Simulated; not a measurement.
**CH₆OS₂Si: Born-Oppenheimer dynamics**

What does CH₆OS₂Si do in its first 20 fs with a Langevin thermostat, with the temperature set to 500 K?

Computed with an electronic-structure code, Gaussian basis. Level: revPBE/6-31G* with D3(BJ) dispersion.

## (1) The geometry

The geometry comes from an earlier relaxation with PBE0-D4 in a triple-zeta def2 set; it is a stationary point, not always the lowest conformer.

SMILES `CSS[SiH2]O`, 11 atoms, charge 0, spin multiplicity 1.

Atoms are counted from 1 here; the program's logs count them from 0.

Bond lengths: C1–S2 1.800 Å, C1–H6 1.089 Å, C1–H7 1.093 Å, C1–H8 1.090 Å, S2–S3 2.064 Å, S3–Si4 2.142 Å, Si4–O5 1.638 Å, Si4–H9 1.481 Å, Si4–H10 1.485 Å, O5–H11 0.960 Å. Angles: S2–C1–H6 110.4°, S2–C1–H7 106.1°, S2–C1–H8 111.0°, H6–C1–H7 109.4°, H6–C1–H8 110.4°, H7–C1–H8 109.4°, C1–S2–S3 102.3°, S2–S3–Si4 93.5°, S3–Si4–O5 112.8°, S3–Si4–H9 107.5°, S3–Si4–H10 107.1°, O5–Si4–H9 106.7°, O5–Si4–H10 110.9°, H9–Si4–H10 111.9°, Si4–O5–H11 115.5°.

## (2) Dynamics

The input, in.yaml:

```yaml
crystal:
  periodic: [false, false, false]
  atoms:
    - {symbol: C, position_ang: [-0.921935, -0.613482, 1.778843]}
    - {symbol: S, position_ang: [-1.396617, -0.653841, 0.042846]}
    - {symbol: S, position_ang: [-1.010615, 1.281281, -0.562530]}
    - {symbol: Si, position_ang: [0.979861, 0.823137, -1.208978]}
    - {symbol: O, position_ang: [1.016908, -0.280037, -2.418806]}
    - {symbol: H, position_ang: [-1.537035, 0.100601, 2.325027]}
    - {symbol: H, position_ang: [-1.103038, -1.619364, 2.165043]}
    - {symbol: H, position_ang: [0.133917, -0.368071, 1.888636]}
    - {symbol: H, position_ang: [1.568714, 2.068499, -1.751470]}
    - {symbol: H, position_ang: [1.722441, 0.332295, -0.019754]}
    - {symbol: H, position_ang: [0.612799, -1.127915, -2.218257]}
basis:
  gaussian: {orbitals: "6-31G*"}
hamiltonian: {xc: {name: revPBE}, dispersion: d3bj}
md: {timestep: 1 fs, n_steps: 20, ensemble: nvt_langevin, temperature: 500, initial_velocities: maxwell_boltzmann, friction: 0.01, seed: 380}
```

The run is started by

```
$ dft run in.yaml --threads 4 --pin off --events-out ev --progress --plain --max-ram 10444MiB
```

The program printed, cut to the lines that bear on the results:

```text
Functional definition: revPBE
  name "revPBE"
  cite "Zhang & Yang, Phys. Rev. Lett. 80, 890 (1998) doi:10.1103/PhysRevLett.80.890"
  cite "Perdew, Burke & Ernzerhof, Phys. Rev. Lett. 77, 3865 (1996) doi:10.1103/PhysRevLett.77.3865"
[...]
1200 factors; their error is unknown
[...]
mean field -32723.60508627 eV, -1202.5703060644 hartree, gradient 2.0e-5 eV, S^2 0.000000; 0 other end points of the search recorded, 0 dependent functions left out
[...]
reference -32723.60513084 eV, -1202.5703077021 hartree; 33, 33 occupied and 66, 66 virtual orbitals, 1200 factors
md step     0: t =     0.00 fs  T =   454.5 K  F+E_penalty+E_count = -32724.36083445 eV  E_kin = 0.646300 eV  (29 SCF iters)
[...]
md step     5: t =     5.00 fs  T =   408.8 K  F+E_penalty+E_count = -32724.22788740 eV  E_kin = 0.581264 eV  (30 SCF iters, 3 dispersion substeps)
[...]
md step    10: t =    10.00 fs  T =   367.4 K  F+E_penalty+E_count = -32724.14679230 eV  E_kin = 0.522399 eV  (31 SCF iters, 3 dispersion substeps)
[...]
md step    15: t =    15.00 fs  T =   415.0 K  F+E_penalty+E_count = -32724.16627219 eV  E_kin = 0.590040 eV  (31 SCF iters, 3 dispersion substeps)
[...]
md step    19: t =    19.00 fs  T =   244.7 K  F+E_penalty+E_count = -32724.05212895 eV  E_kin = 0.347953 eV  (31 SCF iters, 3 dispersion substeps)
[...]
md step    20: t =    20.00 fs  T =   215.6 K  F+E_penalty+E_count = -32724.02767424 eV  E_kin = 0.306578 eV  (31 SCF iters, 3 dispersion substeps)
Total energy: -32724.02771921 eV, -1202.5858375384 hartree
Atom 0 at    -0.841443    -0.470679     1.802205 Å, force     1.210654     1.143371     0.338352 eV/Å
Atom 1 at    -1.368335    -0.782189     0.067392 Å, force     0.397260     1.213057    -0.090635 eV/Å
Atom 2 at    -1.037110     1.347399    -0.600957 Å, force     0.251665    -1.066994     0.104186 eV/Å
Atom 3 at     1.043440     0.871990    -1.217465 Å, force    -0.148489    -0.056226    -0.706366 eV/Å
Atom 4 at     0.925029    -0.317030    -2.427952 Å, force    -0.705339    -1.306457     0.894491 eV/Å
Atom 5 at    -1.420767     0.406482     2.137662 Å, force    -0.145102    -0.269126     0.214437 eV/Å
Atom 6 at    -0.982429    -1.317959     2.488698 Å, force    -0.238087    -0.248517    -0.268694 eV/Å
Atom 7 at     0.249369    -0.134697     1.876852 Å, force    -0.991742    -0.583837    -0.335992 eV/Å
Atom 8 at     1.825717     2.025565    -1.876985 Å, force    -0.681098    -0.405415     0.250315 eV/Å
Atom 9 at     1.813480     0.543559     0.031863 Å, force    -0.121285    -0.261270    -0.047722 eV/Å
Atom 10 at     0.364628    -1.143505    -2.152708 Å, force     1.171563     1.841414    -0.352372 eV/Å
Dipole moment:     0.114860    -0.194914     0.489067 e Å
```

It took 21 s on 4 threads of Arm Neoverse V2, shared host.

## (3) The trajectory

Step by step, with energies from the first frame:

```csv
time (fs),T (K),potential (meV),S2–S3 (Å)
0.0,455,0.0,2.064
1.0,467,29.4,2.075
2.0,411,122.0,2.088
3.0,385,157.1,2.100
4.0,405,131.0,2.112
5.0,409,132.9,2.125
6.0,327,237.4,2.137
7.0,295,345.0,2.149
8.0,305,310.4,2.161
9.0,366,232.4,2.171
10.0,367,214.0,2.182
11.0,353,252.5,2.192
12.0,322,291.6,2.201
13.0,384,249.2,2.210
14.0,423,181.2,2.218
15.0,415,194.6,2.227
16.0,372,227.5,2.234
17.0,343,229.2,2.241
18.0,282,258.1,2.247
19.0,245,308.7,2.252
20.0,216,333.2,2.256
```

Positions (Å) and forces (eV/Å) at 20.0 fs:

```xyz
11

C    -0.841   -0.471    1.802    1.211    1.143    0.338
S    -1.368   -0.782    0.067    0.397    1.213   -0.091
S    -1.037    1.347   -0.601    0.252   -1.067    0.104
Si    1.043    0.872   -1.217   -0.148   -0.056   -0.706
O     0.925   -0.317   -2.428   -0.705   -1.306    0.894
H    -1.421    0.406    2.138   -0.145   -0.269    0.214
H    -0.982   -1.318    2.489   -0.238   -0.249   -0.269
H     0.249   -0.135    1.877   -0.992   -0.584   -0.336
H     1.826    2.026   -1.877   -0.681   -0.405    0.250
H     1.813    0.544    0.032   -0.121   -0.261   -0.048
H     0.365   -1.144   -2.153    1.172    1.841   -0.352
```

## (4) Summary of results

```
                         quantity                          value
                           length             20 steps of 1.0 fs
temperature, first and last frame                     455, 216 K
         temperature, second half  mean 338 K, from 216 to 423 K
           swing of the potential                        345 meV
                   range of S2–S3               2.064 to 2.256 Å
```

**Reading.** From 455 K at the start the temperature swings between 216 and 467 K: with 11 atoms it has no steady value yet; energy flows between kinetic and potential parts, and any thermostat adds or takes heat. S2–S3 swings most, by 0.19 Å; no bond breaks. A run of 20 fs gives no averages.
